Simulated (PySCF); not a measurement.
# Xenon: the same states on changed settings, part 2 of 2

These states were run before on sound settings. What differs here: initial guess 1e, at most 50 SCF cycles. What does it move?

PySCF 2.14.0; changed: initial guess 1e, at most 50 SCF cycles. The scripts are equivalent inputs of a driver's runs. Earlier steps stand in the parts before.

## 3. Changed run, Xe⁺: the ladder of methods

#### UHF

Input file input.py:

```python
from pyscf import gto, scf, dft, mp, cc
import basis_set_exchange as bse
mol = gto.M(atom="Xe 0 0 0", charge=1, spin=1, symmetry="D2h",
            basis=gto.basis.parse(bse.get_basis("jorge-DZP-DKH", elements=["Xe"], fmt="nwchem", header=False)),
            nucmod="G")
mf = scf.UHF(mol).sfx2c1e()
mf.irrep_nelec = {'Ag': (9, 9), 'B1g': (2, 2), 'B2g': (2, 2), 'B3g': (2, 2), 'B1u': (4, 4), 'B2u': (4, 4), 'B3u': (4, 3)}
mf.init_guess = "1e"
mf.max_cycle = 50
mf.kernel()
```

Log:

```text
damping factor = 0
level_shift factor = 0
DIIS = <class 'pyscf.scf.diis.CDIIS'>
diis_start_cycle = 1
diis_space = 10
diis_damp = 0
SCF conv_tol = 1e-09
SCF conv_tol_grad = None
number electrons alpha = 27  beta = 26
irrep_nelec {'Ag': (9, 9), 'B1g': (2, 2), 'B2g': (2, 2), 'B3g': (2, 2), 'Au': (0, 0), 'B1u': (4, 4), 'B2u': (4, 4), 'B3u': (4, 3)}
alpha HOMO (Ag) = 0.881490495216062  LUMO (B3u) = 1.17113974245078

WARN: HOMO 0.903879768665841 >= LUMO -0.0310078262799962

cycle= 1 E= -7391.98661406281  delta_E= -248  |g|= 27.4  |ddm|= 27.4
alpha HOMO (B2u) = -2.06909018686565  LUMO (B3u) = -2.0619360193202

WARN: HOMO -2.04447805741279 >= LUMO -2.0619360193202

cycle= 2 E= -7417.46899207657  delta_E= -25.5  |g|= 6.24  |ddm|= 14.4
alpha HOMO (B2u) = -0.221886285926175  LUMO (B3u) = 0.26931581418237
  HOMO = -0.220559995346  LUMO = -0.196740888552  gap/eV = 0.64815
cycle= 3 E= -7434.32760905867  delta_E= -16.9  |g|=  2.4  |ddm|= 8.15
alpha HOMO (B1u) = -0.794271512676261  LUMO (B3u) = -0.0191629535956253
  HOMO = -0.782218186797  LUMO = -0.601538937501  gap/eV = 4.91653
cycle= 4 E= -7436.3074360272  delta_E= -1.98  |g|= 0.292  |ddm|= 3.76
alpha HOMO (B2u) = -0.810730936075622  LUMO (B3u) = 0.0764165364638743
  HOMO = -0.783630444694  LUMO = -0.418706969334  gap/eV = 9.93007
cycle= 5 E= -7436.35287107438  delta_E= -0.0454  |g|= 0.0317  |ddm|= 0.769
alpha HOMO (B2u) = -0.798149585236693  LUMO (B3u) = 0.0660603310650458
  HOMO = -0.772015844666  LUMO = -0.418920288408  gap/eV = 9.60822
cycle= 6 E= -7436.35333507087  delta_E= -0.000464  |g|= 0.00529  |ddm|= 0.0854
alpha HOMO (B2u) = -0.794175837656788  LUMO (B3u) = 0.0687181004755502
  HOMO = -0.767918952536  LUMO = -0.413227666656  gap/eV = 9.65164
cycle= 7 E= -7436.35334849456  delta_E= -1.34e-05  |g|= 0.000915  |ddm|= 0.0198
alpha HOMO (B2u) = -0.794582734172415  LUMO (B3u) = 0.0687048560624817
  HOMO = -0.768252184244  LUMO = -0.413395611333  gap/eV = 9.65614
cycle= 8 E= -7436.35334890869  delta_E= -4.14e-07  |g|= 0.000131  |ddm|= 0.00277
alpha HOMO (B2u) = -0.794616767158409  LUMO (B3u) = 0.0686887317246985
  HOMO = -0.768259518124  LUMO = -0.413418155576  gap/eV = 9.65573
cycle= 9 E= -7436.35334893093  delta_E= -2.22e-08  |g|= 2.09e-05  |ddm|= 0.000823
alpha HOMO (B2u) = -0.794614590065983  LUMO (B3u) = 0.0686893161847237
  HOMO = -0.768249937186  LUMO = -0.413415536001  gap/eV = 9.65554
cycle= 10 E= -7436.3533489314  delta_E= -4.65e-10  |g|= 1.86e-06  |ddm|= 0.000115
converged SCF energy = -7436.3533489314  <S^2> = 0.75135179  2S+1 = 2.0013513
```

It took 0.24 s on 1 thread of Neoverse-V1, shared host, the integrals not counted.

Orbital energies by shell (radii are means over both spins):

| shell | electrons | mean orbital energy (eV) | spread (eV) | rms radius (bohr) |
| --- | --- | --- | --- | --- |
| 1s α | 1 | -34785.6 | 0 | 0.0305 |
| 1s β | 1 | -34785.5 | 0 | 0.0305 |
| 2s α | 1 | -5562.9 | 0 | 0.124 |
| 2s β | 1 | -5562.9 | 0 | 0.124 |
| 2p α | 3 | -4997.2 | 0.083 | 0.111 |
| 2p β | 3 | -4997.1 | 0.040 | 0.111 |
| 3s α | 1 | -1218.8 | 0 | 0.325 |
| 3s β | 1 | -1218.8 | 0 | 0.325 |
| 3p α | 3 | -1030.7 | 0.210 | 0.324 |
| 3p β | 3 | -1030.6 | 0.018 | 0.324 |
| 3d α | 5 | -750.56 | 0.180 | 0.299 |
| 3d β | 5 | -750.52 | 0.118 | 0.299 |
| 4s α | 1 | -257.05 | 0 | 0.747 |
| 4s β | 1 | -256.92 | 0 | 0.747 |
| 4p α | 3 | -192.50 | 0.605 | 0.793 |
| 4p β | 3 | -192.33 | 0.159 | 0.793 |
| 4d α | 5 | -77.086 | 0.788 | 1.000 |
| 4d β | 5 | -76.957 | 0.556 | 1.000 |
| 5s α | 1 | -39.769 | 0 | 1.92 |
| 5s β | 1 | -37.249 | 0 | 1.92 |
| 5p α | 3 | -22.161 | 1.614 | 2.36 |
| 5p β | 2 | -20.905 | 0 | 2.36 |

⟨S²⟩ = 0.751, ⟨L²⟩ = 2.00.

#### M06-L

input.py, as changed from the run before:

```diff
@@ -5,3 +5,3 @@
             nucmod="G")
-mf = scf.UHF(mol).sfx2c1e()
+mf = dft.UKS(mol, xc="M06L").sfx2c1e()
 mf.irrep_nelec = {'Ag': (9, 9), 'B1g': (2, 2), 'B2g': (2, 2), 'B3g': (2, 2), 'B1u': (4, 4), 'B2u': (4, 4), 'B3u': (4, 3)}
```

Log:

```text
damping factor = 0
level_shift factor = 0
DIIS = <class 'pyscf.scf.diis.CDIIS'>
diis_start_cycle = 1
diis_space = 10
diis_damp = 0
SCF conv_tol = 1e-09
SCF conv_tol_grad = None
number electrons alpha = 27  beta = 26
irrep_nelec {'Ag': (9, 9), 'B1g': (2, 2), 'B2g': (2, 2), 'B3g': (2, 2), 'Au': (0, 0), 'B1u': (4, 4), 'B2u': (4, 4), 'B3u': (4, 3)}
XC functionals = M06L
    Y. Zhao and D. G. Truhlar.,  J. Chem. Phys. 125, 194101 (2006)
    Y. Zhao and D. G. Truhlar.,  J. Chem. Phys. 125, 194101 (2006)
    Y. Zhao and D. G. Truhlar.,  Theor. Chem. Acc. 120, 215 (2008)
alpha HOMO (Ag) = 0.985804333344344  LUMO (B3u) = 1.41699709221147

WARN: HOMO 0.9916412239116 >= LUMO -0.149779097489287

cycle= 1 E= -7369.1576453086  delta_E= -220  |g|= 33.1  |ddm|=   28
alpha HOMO (B2u) = -3.66957934232061  LUMO (Au) = -3.66538527492552

WARN: HOMO -3.65246819113715 >= LUMO -3.66538527492552

cycle= 2 E= -7417.9436734278  delta_E= -48.8  |g|= 9.19  |ddm|= 16.4
alpha HOMO (B1u) = -0.360935657713775  LUMO (B3u) = 0.0825053905274657

WARN: HOMO -0.360935657713775 >= LUMO -0.367742809902751

cycle= 3 E= -7437.40674916838  delta_E= -19.5  |g|=  2.6  |ddm|= 10.2
alpha HOMO (B1u) = -0.800455440230863  LUMO (Ag) = -0.14431717728672
  HOMO = -0.789459023969  LUMO = -0.784859712002  gap/eV = 0.12515
cycle= 4 E= -7439.20491136009  delta_E= -1.8  |g|= 0.24  |ddm|= 5.02
alpha HOMO (B2u) = -0.641627552159079  LUMO (B3u) = -0.0327154313435898
  HOMO = -0.62253517097  LUMO = -0.610613338457  gap/eV = 0.32441
cycle= 5 E= -7439.22017818952  delta_E= -0.0153  |g|= 0.0154  |ddm|= 0.718
alpha HOMO (B2u) = -0.638988209157972  LUMO (B3u) = -0.025778898670012
  HOMO = -0.619403058087  LUMO = -0.604833728912  gap/eV = 0.39645
cycle= 6 E= -7439.22024975046  delta_E= -7.16e-05  |g|= 0.00192  |ddm|= 0.0499
alpha HOMO (B2u) = -0.638806953011752  LUMO (B3u) = -0.0253289678524453
  HOMO = -0.61915827667  LUMO = -0.604499149756  gap/eV = 0.39890
cycle= 7 E= -7439.22025047841  delta_E= -7.28e-07  |g|= 0.000265  |ddm|= 0.00177
alpha HOMO (B2u) = -0.638915299475549  LUMO (B3u) = -0.0253673331587692
  HOMO = -0.619262714885  LUMO = -0.604591195801  gap/eV = 0.39923
cycle= 8 E= -7439.22025050209  delta_E= -2.37e-08  |g|= 9.53e-06  |ddm|= 0.000711
alpha HOMO (B2u) = -0.638916655994741  LUMO (B3u) = -0.0253757519754814
  HOMO = -0.619264748433  LUMO = -0.604593786217  gap/eV = 0.39922
cycle= 9 E= -7439.22025050212  delta_E= -2.46e-11  |g|= 5.6e-07  |ddm|= 5.79e-06
converged SCF energy = -7439.22025050212  <S^2> = 0.75043747  2S+1 = 2.0004374
```

It took 2.1 s on 1 thread of Neoverse-V1, shared host, the integrals not counted.

#### r2SCAN

input.py, as changed from the run before:

```diff
@@ -5,3 +5,3 @@
             nucmod="G")
-mf = dft.UKS(mol, xc="M06L").sfx2c1e()
+mf = dft.UKS(mol, xc="R2SCAN").sfx2c1e()
 mf.irrep_nelec = {'Ag': (9, 9), 'B1g': (2, 2), 'B2g': (2, 2), 'B3g': (2, 2), 'B1u': (4, 4), 'B2u': (4, 4), 'B3u': (4, 3)}
```

Log:

```text
damping factor = 0
level_shift factor = 0
DIIS = <class 'pyscf.scf.diis.CDIIS'>
diis_start_cycle = 1
diis_space = 10
diis_damp = 0
SCF conv_tol = 1e-09
SCF conv_tol_grad = None
number electrons alpha = 27  beta = 26
irrep_nelec {'Ag': (9, 9), 'B1g': (2, 2), 'B2g': (2, 2), 'B3g': (2, 2), 'Au': (0, 0), 'B1u': (4, 4), 'B2u': (4, 4), 'B3u': (4, 3)}
XC functionals = R2SCAN
    J. W. Furness, A. D. Kaplan, J. Ning, J. P. Perdew, and J. Sun.,  J. Phys. Chem. Lett. 11, 8208-8215 (2020)
    J. W. Furness, A. D. Kaplan, J. Ning, J. P. Perdew, and J. Sun.,  J. Phys. Chem. Lett. 11, 9248-9248 (2020)
    J. W. Furness, A. D. Kaplan, J. Ning, J. P. Perdew, and J. Sun.,  J. Phys. Chem. Lett. 11, 8208-8215 (2020)
    J. W. Furness, A. D. Kaplan, J. Ning, J. P. Perdew, and J. Sun.,  J. Phys. Chem. Lett. 11, 9248-9248 (2020)
alpha HOMO (Ag) = 0.87901813880831  LUMO (B3u) = 1.45832731661095

WARN: HOMO 0.885183813847617 >= LUMO -0.0737143909058986

cycle= 1 E= -7368.47215405244  delta_E= -219  |g|= 33.4  |ddm|= 28.1
alpha HOMO (B2u) = -3.7270967671419  LUMO (B3u) = -3.72546797034392

WARN: HOMO -3.72063145492842 >= LUMO -3.72546797034392

cycle= 2 E= -7417.69692023494  delta_E= -49.2  |g|= 9.45  |ddm|= 16.6
alpha HOMO (B1u) = -0.313665209393037  LUMO (B3u) = 0.10136980785763
  HOMO = -0.313136213812  LUMO = -0.311302918714  gap/eV = 0.04989
cycle= 3 E= -7437.82001505581  delta_E= -20.1  |g|= 2.43  |ddm|= 9.82
alpha HOMO (B1u) = -0.77932724766444  LUMO (Ag) = -0.118432233427243
  HOMO = -0.768672198036  LUMO = -0.758396469108  gap/eV = 0.27962
cycle= 4 E= -7439.30188374685  delta_E= -1.48  |g|= 0.241  |ddm|= 4.55
alpha HOMO (B2u) = -0.650630698492144  LUMO (Ag) = 0.0145147627049855
  HOMO = -0.633414787465  LUMO = -0.612365341808  gap/eV = 0.57278
cycle= 5 E= -7439.31740555745  delta_E= -0.0155  |g|= 0.0157  |ddm|= 0.712
alpha HOMO (B2u) = -0.648277113367513  LUMO (Ag) = 0.0134153119436822
  HOMO = -0.631426494352  LUMO = -0.609653455244  gap/eV = 0.59247
cycle= 6 E= -7439.31752035134  delta_E= -0.000115  |g|= 0.00235  |ddm|= 0.0503
alpha HOMO (B2u) = -0.649049176668576  LUMO (Ag) = 0.012487681605287
  HOMO = -0.632159205134  LUMO = -0.610342357259  gap/eV = 0.59367
cycle= 7 E= -7439.31752180166  delta_E= -1.45e-06  |g|= 0.00017  |ddm|= 0.00473
alpha HOMO (B2u) = -0.649233224916969  LUMO (Ag) = 0.012383999852231
  HOMO = -0.632336927462  LUMO = -0.610508898541  gap/eV = 0.59397
cycle= 8 E= -7439.31752182674  delta_E= -2.51e-08  |g|= 4.94e-05  |ddm|= 0.000854
alpha HOMO (B2u) = -0.649217272546849  LUMO (Ag) = 0.0124176749708163
  HOMO = -0.632318867837  LUMO = -0.610492252426  gap/eV = 0.59393
cycle= 9 E= -7439.31752182779  delta_E= -1.05e-09  |g|= 4.65e-06  |ddm|= 0.000152
alpha HOMO (B2u) = -0.649216759502281  LUMO (Ag) = 0.0124190428228443
  HOMO = -0.632317954832  LUMO = -0.610491266469  gap/eV = 0.59393
cycle= 10 E= -7439.31752182781  delta_E= -2e-11  |g|= 1.51e-07  |ddm|= 1.89e-05
converged SCF energy = -7439.31752182781  <S^2> = 0.75048009  2S+1 = 2.00048
```

It took 2.3 s on 1 thread of Neoverse-V1, shared host, the integrals not counted.

#### MP2 (valence)

input.py, as changed from the run before:

```diff
@@ -5,3 +5,3 @@
             nucmod="G")
-mf = dft.UKS(mol, xc="R2SCAN").sfx2c1e()
+mf = scf.UHF(mol).sfx2c1e()
 mf.irrep_nelec = {'Ag': (9, 9), 'B1g': (2, 2), 'B2g': (2, 2), 'B3g': (2, 2), 'B1u': (4, 4), 'B2u': (4, 4), 'B3u': (4, 3)}
@@ -10 +10,2 @@
 mf.kernel()
+mp.UMP2(mf, frozen=23).kernel()
```

No log was kept for this step.

It took 0.03 s on 1 thread of Neoverse-V1, shared host, the integrals not counted.

With 7 electrons correlated, the MP2 correlation energy is -0.03137 hartree (-0.00694 same spin, -0.02443 opposite spin); the SCS form gives -0.03163. Largest pairs of shells: 5p-5p -0.0180, 5s-5p -0.0104, 5s-5s -0.0030.

#### CCSD(T) (valence)

input.py, as changed from the run before:

```diff
@@ -10,2 +10,3 @@
 mf.kernel()
-mp.UMP2(mf, frozen=23).kernel()
+mycc = cc.CCSD(mf, frozen=23).run()
+mycc.ccsd_t()
```

Log:

```text
CC2 = 0
CCSD nocc = (np.int64(4), np.int64(3)), nmo = (25, 25)
frozen orbitals [[0, 1, 2, 3, 4, 5, 6, 7, 8, 9, 10, 11, 12, 13, 14, 15, 16, 17, 18, 19, 20, 21, 22], [0, 1, 2, 3, 4, 5, 6, 7, 8, 9, 10, 11, 12, 13, 14, 15, 16, 17, 18, 19, 20, 21, 22]]
max_cycle = 100
direct = 0
conv_tol = 1e-08
conv_tol_normt = 1e-06
diis_space = 8
diis_start_cycle = 0
Init t2, MP2 energy = -0.0313728608222378
Init E_corr(UCCSD) = -0.0313728608247481
cycle = 1  E_corr(UCCSD) = -0.0352024502427204  dE = -0.00382958942  norm(t1,t2) = 0.0141979
cycle = 2  E_corr(UCCSD) = -0.0357968641557273  dE = -0.000594413913  norm(t1,t2) = 0.00336917
cycle = 3  E_corr(UCCSD) = -0.0359590491443668  dE = -0.000162184989  norm(t1,t2) = 0.00107163
cycle = 4  E_corr(UCCSD) = -0.0359502302629145  dE = 8.81888145e-06  norm(t1,t2) = 0.000192993
cycle = 5  E_corr(UCCSD) = -0.0359507505239407  dE = -5.20261026e-07  norm(t1,t2) = 4.48041e-05
cycle = 6  E_corr(UCCSD) = -0.035950685454936  dE = 6.50690047e-08  norm(t1,t2) = 7.46718e-06
cycle = 7  E_corr(UCCSD) = -0.0359507174594807  dE = -3.20045447e-08  norm(t1,t2) = 1.11086e-06
cycle = 8  E_corr(UCCSD) = -0.0359507127409522  dE = 4.71852851e-09  norm(t1,t2) = 1.86637e-07
UCCSD converged
E(UCCSD) = -7436.389299644139  E_corr = -0.03595071274095218
UCCSD(T) correction = -0.000169745197659316
```

It took 0.37 s on 1 thread of Neoverse-V1, shared host, the integrals not counted.

CCSD correlation -0.03595 hartree, triples -0.00017; total -7436.389469. T1 = 0.002, largest double amplitude 0.027.

## 4. Against the sound run

| species | method | converged | energy less sound run (eV) |
| --- | --- | --- | --- |
| Xe | UHF | yes | -0.0000 |
| Xe | M06-L | yes | +0.0000 |
| Xe | r2SCAN | yes | +0.0000 |
| Xe | MP2 (valence) | yes | -0.0000 |
| Xe | CCSD(T) (valence) | yes | +0.0000 |
| Xe⁺ | UHF | yes | -0.0000 |
| Xe⁺ | M06-L | yes | -0.0000 |
| Xe⁺ | r2SCAN | yes | -0.0000 |
| Xe⁺ | MP2 (valence) | yes | +0.0000 |
| Xe⁺ | CCSD(T) (valence) | yes | -0.0000 |

Ionisation energy of Xe:

| method | sound run (eV) | changed run (eV) | shift (eV) |
| --- | --- | --- | --- |
| UHF | 11.752 | 11.752 | +0.000 |
| M06-L | 12.272 | 12.272 | -0.000 |
| r2SCAN | 12.677 | 12.677 | -0.000 |
| MP2 | 11.873 | 11.873 | +0.000 |
| SCS-MP2 | 11.846 | 11.846 | +0.000 |
| CCSD | 11.864 | 11.864 | -0.000 |
| CCSD(T) | 11.867 | 11.867 | -0.000 |

## 5. Summary of results

The summary covers parts 1 to 2.

| quantity | value |
| --- | --- |
| change | initial guess 1e, at most 50 SCF cycles |
| runs converged | 10 of 10 |
| largest shift of a converged total energy | 0.000 eV |
| largest shift of the ionisation energy | +0.000 eV (MP2) |

In words: The difference hardly moves. Here the plain start reaches the same solutions.
